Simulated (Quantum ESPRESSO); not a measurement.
A run of Quantum ESPRESSO 7.5 is set up as follows.

File pw.in:

```
&CONTROL
  calculation = 'scf'
  prefix = 'pwscf'
  outdir = './tmp'
  pseudo_dir = './pseudo'
  tprnfor = .true.
  tstress = .true.
  disk_io = 'low'
/
&SYSTEM
  ibrav = 0
  nat = 4
  ntyp = 2
  ecutwfc = 60
  ecutrho = 440
  nbnd = 40
  occupations = 'smearing'
  smearing = 'fd'
  degauss = 0.00367493
/
&ELECTRONS
  conv_thr = 8d-10
  electron_maxstep = 120
  mixing_beta = 0.5
/
ATOMIC_SPECIES
Al    26.9815 Al.pbe-n-kjpaw_psl.1.0.0.UPF
Ag   107.8682 Ag_ONCV_PBE-1.0.oncvpsp.upf
CELL_PARAMETERS angstrom
   1.7318072600   -2.2382203100   -0.0588529300
   1.7522879800    2.2530054800   -0.0507324300
  -0.2935187100    0.0157017300    8.9308201700
ATOMIC_POSITIONS crystal
Al     0.9974469700    0.0014744600    0.9991134900
Ag     0.5020591100    0.4994368200    0.7635112400
Ag     0.0013033000    0.9980866600    0.5003471000
Ag     0.4991906100    0.5010020700    0.2370281600
K_POINTS automatic
10 10 3 0 0 0
```

Contents of pp_density.in:

```
&INPUTPP
  prefix = 'pwscf'
  outdir = './tmp'
  filplot = 'density.dat'
  plot_num = 0
/
&PLOT
  nfile = 1
  filepp(1) = 'density.dat'
  iflag = 3
  output_format = 6
  fileout = 'density.cube'
/
```

pp_potential.in

```
&INPUTPP
  prefix = 'pwscf'
  outdir = './tmp'
  filplot = 'potential.dat'
  plot_num = 11
/
&PLOT
  nfile = 1
  filepp(1) = 'potential.dat'
  iflag = 3
  output_format = 6
  fileout = 'potential.cube'
/
```

Potentials or basis: SSSP 1.3 efficiency PBE.

Launch:

```console
$ OMP_NUM_THREADS=1 pw.x -in pw.in > pw.out
$ OMP_NUM_THREADS=1 pp.x -in pp_density.in > pp_density.out
$ OMP_NUM_THREADS=1 pp.x -in pp_potential.in > pp_potential.out
```

Task: Estimate the band gap on the k mesh.

Result: None (metal or under the smearing width).

Task: Predict the largest force.

Result: 0.063 eV/Å.

Forces on the atoms (eV/Å):
```
Al   0.022  0.002  0.059
Ag  -0.020 -0.001 -0.058
Ag   0.003  0.001 -0.004
Ag  -0.006 -0.001  0.003
```

Time and hardware: the PBE single point behind this (4 atoms in its input) took 2.9 min (wall time) on one thread of AMD EPYC 9R45 (Zen 5). The host was shared with other jobs, which can slow a run.
